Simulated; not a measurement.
# Ga16NO23: the cost of one run

Computed with an electronic-structure code (DFT PBE, scalar-relativistic, plane waves, PAW, unless a step's input says otherwise).

5 further runs of the same task are left out: 5 set aside as unsound or not needed.

### 1 The system as given

The structure is trigonal, space group R-3c (No. 167). The conventional cell has a = 5.058 Å, b = 5.058 Å, c = 13.623 Å, α = 90.00°, β = 90.00°, γ = 120.00°. Ga (site symmetry 3) has 6 O at 1.95 to 2.10 Å in its first shell of neighbours. O (site symmetry 2) has 4 Ga at 1.95 to 2.10 Å in its first shell of neighbours.

Coordinates:

```cif
data_structure
_symmetry_space_group_name_H-M 'P 1'
_symmetry_Int_Tables_number 1
_cell_length_a 5.3987
_cell_length_b 5.3987
_cell_length_c 5.3987
_cell_angle_alpha 55.862
_cell_angle_beta 55.862
_cell_angle_gamma 55.862
_cell_volume 100.59
loop_
_atom_site_label
_atom_site_type_symbol
_atom_site_fract_x
_atom_site_fract_y
_atom_site_fract_z
_atom_site_occupancy
Ga1 Ga 0.85584 0.85584 0.85584 1
Ga2 Ga 0.64416 0.64416 0.64416 1
Ga3 Ga 0.14416 0.14416 0.14416 1
Ga4 Ga 0.35584 0.35584 0.35584 1
O1 O 0.75000 0.44687 0.05313 1
O2 O 0.44687 0.05313 0.75000 1
O3 O 0.05313 0.75000 0.44687 1
O4 O 0.25000 0.55313 0.94687 1
O5 O 0.94687 0.25000 0.55313 1
O6 O 0.55313 0.94687 0.25000 1
```

It goes back to an entry of the Materials Project.

It is the result of an earlier relaxation at this level (volume 10.06 Å³/atom; gap on the mesh: 2.40 eV).

The host's static dielectric tensor, from an earlier linear-response run, has a mean of 16.37.

The perfect supercell (rows -1 1 1; 1 -1 1; 1 1 -1 in vectors of this cell) was computed beforehand with the same settings: E(σ→0) = -74159.2648 eV for 40 atoms, gap 3.80 eV on its own mesh.

### 2 The defect cell

The atom at (0.250, 0.402, 0.598) of the supercell is replaced. A small random displacement (spread 0.05 Å) lets the symmetry of the site break. Its neighbours are 2 Ga at 1.95 Å, 2 Ga at 2.10 Å.

### 3 Relaxing the defect, charge 0

input.yaml

```yaml
crystal:
  lattice:
    - [-5.0576143778, -2.9200150225, 4.5408731719]
    - [5.0576143778, -2.9200150225, 4.5408731719]
    - [0.0, 5.8400300449, 4.5408731719]
  atoms:
    - { symbol: Ga, position: [0.8558438243, 0.8558438243, 0.8558438243] }
    - { symbol: Ga, position: [0.3695970918, 0.35765893, 0.8508072169], spin: 0.2 }
    - { symbol: Ga, position: [0.3558438243, 0.8558438243, 0.3558438243] }
    - { symbol: Ga, position: [0.8558438243, 0.3558438243, 0.3558438243] }
    - { symbol: Ga, position: [0.6441561757, 0.6441561757, 0.6441561757] }
    - { symbol: Ga, position: [0.146810923, 0.1495051288, 0.6437577869], spin: 0.2 }
    - { symbol: Ga, position: [0.1441561757, 0.6441561757, 0.1441561757] }
    - { symbol: Ga, position: [0.6441561757, 0.1441561757, 0.1441561757] }
    - { symbol: Ga, position: [0.1441561757, 0.1441561757, 0.1441561757] }
    - { symbol: Ga, position: [0.6441561757, 0.6441561757, 0.1441561757] }
    - { symbol: Ga, position: [0.6441561757, 0.1441561757, 0.6441561757] }
    - { symbol: Ga, position: [0.1441534282, 0.6347068589, 0.6518814038], spin: 0.2 }
    - { symbol: Ga, position: [0.3624729846, 0.362939803, 0.3564651651], spin: 0.2 }
    - { symbol: Ga, position: [0.8558438243, 0.8558438243, 0.3558438243] }
    - { symbol: Ga, position: [0.8558438243, 0.3558438243, 0.8558438243] }
    - { symbol: Ga, position: [0.3558438243, 0.8558438243, 0.8558438243] }
    - { symbol: "N", position: [0.2551681646, 0.4006921391, 0.6032733643], spin: 0.2 }
    - { symbol: O, position: [0.75, 0.9015635506, 0.5984364494] }
    - { symbol: O, position: [0.75, 0.4015635506, 0.0984364494] }
    - { symbol: O, position: [0.25, 0.9015635506, 0.0984364494] }
    - { symbol: O, position: [0.4015635506, 0.5984364494, 0.25] }
    - { symbol: O, position: [0.9015635506, 0.0984364494, 0.25] }
    - { symbol: O, position: [0.9015635506, 0.5984364494, 0.75] }
    - { symbol: O, position: [0.4015635506, 0.0984364494, 0.75] }
    - { symbol: O, position: [0.5984364494, 0.25, 0.4015635506] }
    - { symbol: O, position: [0.0984364494, 0.75, 0.4015635506] }
    - { symbol: O, position: [0.0984364494, 0.25, 0.9015635506] }
    - { symbol: O, position: [0.5984364494, 0.75, 0.9015635506] }
    - { symbol: O, position: [0.75, 0.5984364494, 0.4015635506] }
    - { symbol: O, position: [0.25, 0.0984364494, 0.4015635506] }
    - { symbol: O, position: [0.25, 0.5984364494, 0.9015635506] }
    - { symbol: O, position: [0.75, 0.0984364494, 0.9015635506] }
    - { symbol: O, position: [0.4015635506, 0.75, 0.5984364494] }
    - { symbol: O, position: [0.9015635506, 0.25, 0.5984364494] }
    - { symbol: O, position: [0.9015635506, 0.75, 0.0984364494] }
    - { symbol: O, position: [0.4015635506, 0.25, 0.0984364494] }
    - { symbol: O, position: [0.5984364494, 0.4015635506, 0.75] }
    - { symbol: O, position: [0.0984364494, 0.9015635506, 0.75] }
    - { symbol: O, position: [0.0984364494, 0.4015635506, 0.25] }
    - { symbol: O, position: [0.5984364494, 0.9015635506, 0.25] }
  host:
    lattice:
      - [2.5288071889, 1.4600075112, 4.5408731719]
      - [-2.5288071889, 1.4600075112, 4.5408731719]
      - [0.0, -2.9200150225, 4.5408731719]
    atoms:
      - { symbol: Ga, position: [0.8558438243, 0.8558438243, 0.8558438243] }
      - { symbol: Ga, position: [0.6441561757, 0.6441561757, 0.6441561757] }
      - { symbol: Ga, position: [0.1441561757, 0.1441561757, 0.1441561757] }
      - { symbol: Ga, position: [0.3558438243, 0.3558438243, 0.3558438243] }
      - { symbol: O, position: [0.75, 0.4468728988, 0.0531271012] }
      - { symbol: O, position: [0.4468728988, 0.0531271012, 0.75] }
      - { symbol: O, position: [0.0531271012, 0.75, 0.4468728988] }
      - { symbol: O, position: [0.25, 0.5531271012, 0.9468728988] }
      - { symbol: O, position: [0.9468728988, 0.25, 0.5531271012] }
      - { symbol: O, position: [0.5531271012, 0.9468728988, 0.25] }
basis:
  ecutwfc: 420
  xc_grid: 2
kpoints:
  mp_grid: { grid: [2, 2, 2], shift: [0.5, 0.5, 0.5] }
hamiltonian:
  xc: pbe
scf:
  occupations: { method: gaussian, width: 0.01 }
output:
  forces: true
  stress: false
  eigenvalues: true
  populations: true
  charged_corrections:
    defect_position: [0.25, 0.40156355, 0.59843645]
    epsilon: [[14.0125, 0.0, 0.0], [0.0, 14.0125, 0.0], [0.0, 0.0, 21.0933]]
  write_density: true
  write_potential: true
  elf: true
  volumetric_format: npy
magnetization:
  spin_polarized: true
relax:
  adjacent_minimum: "off"
  f_tol: 0.025
  max_steps: 45
```

Run with:

```sh
$ dft run input.yaml --threads 4 --pin off --max-ram 10240MiB --backend cpu --events-out ev --progress --plain --runs-dir out
```

**Question.** How long does this run take on 4 threads of Intel Xeon Platinum 8124M at 3.00GHz (Skylake/Cascade Lake), shared host, and how much memory does it need?

About 2.3 min, with a peak of 2 GiB.
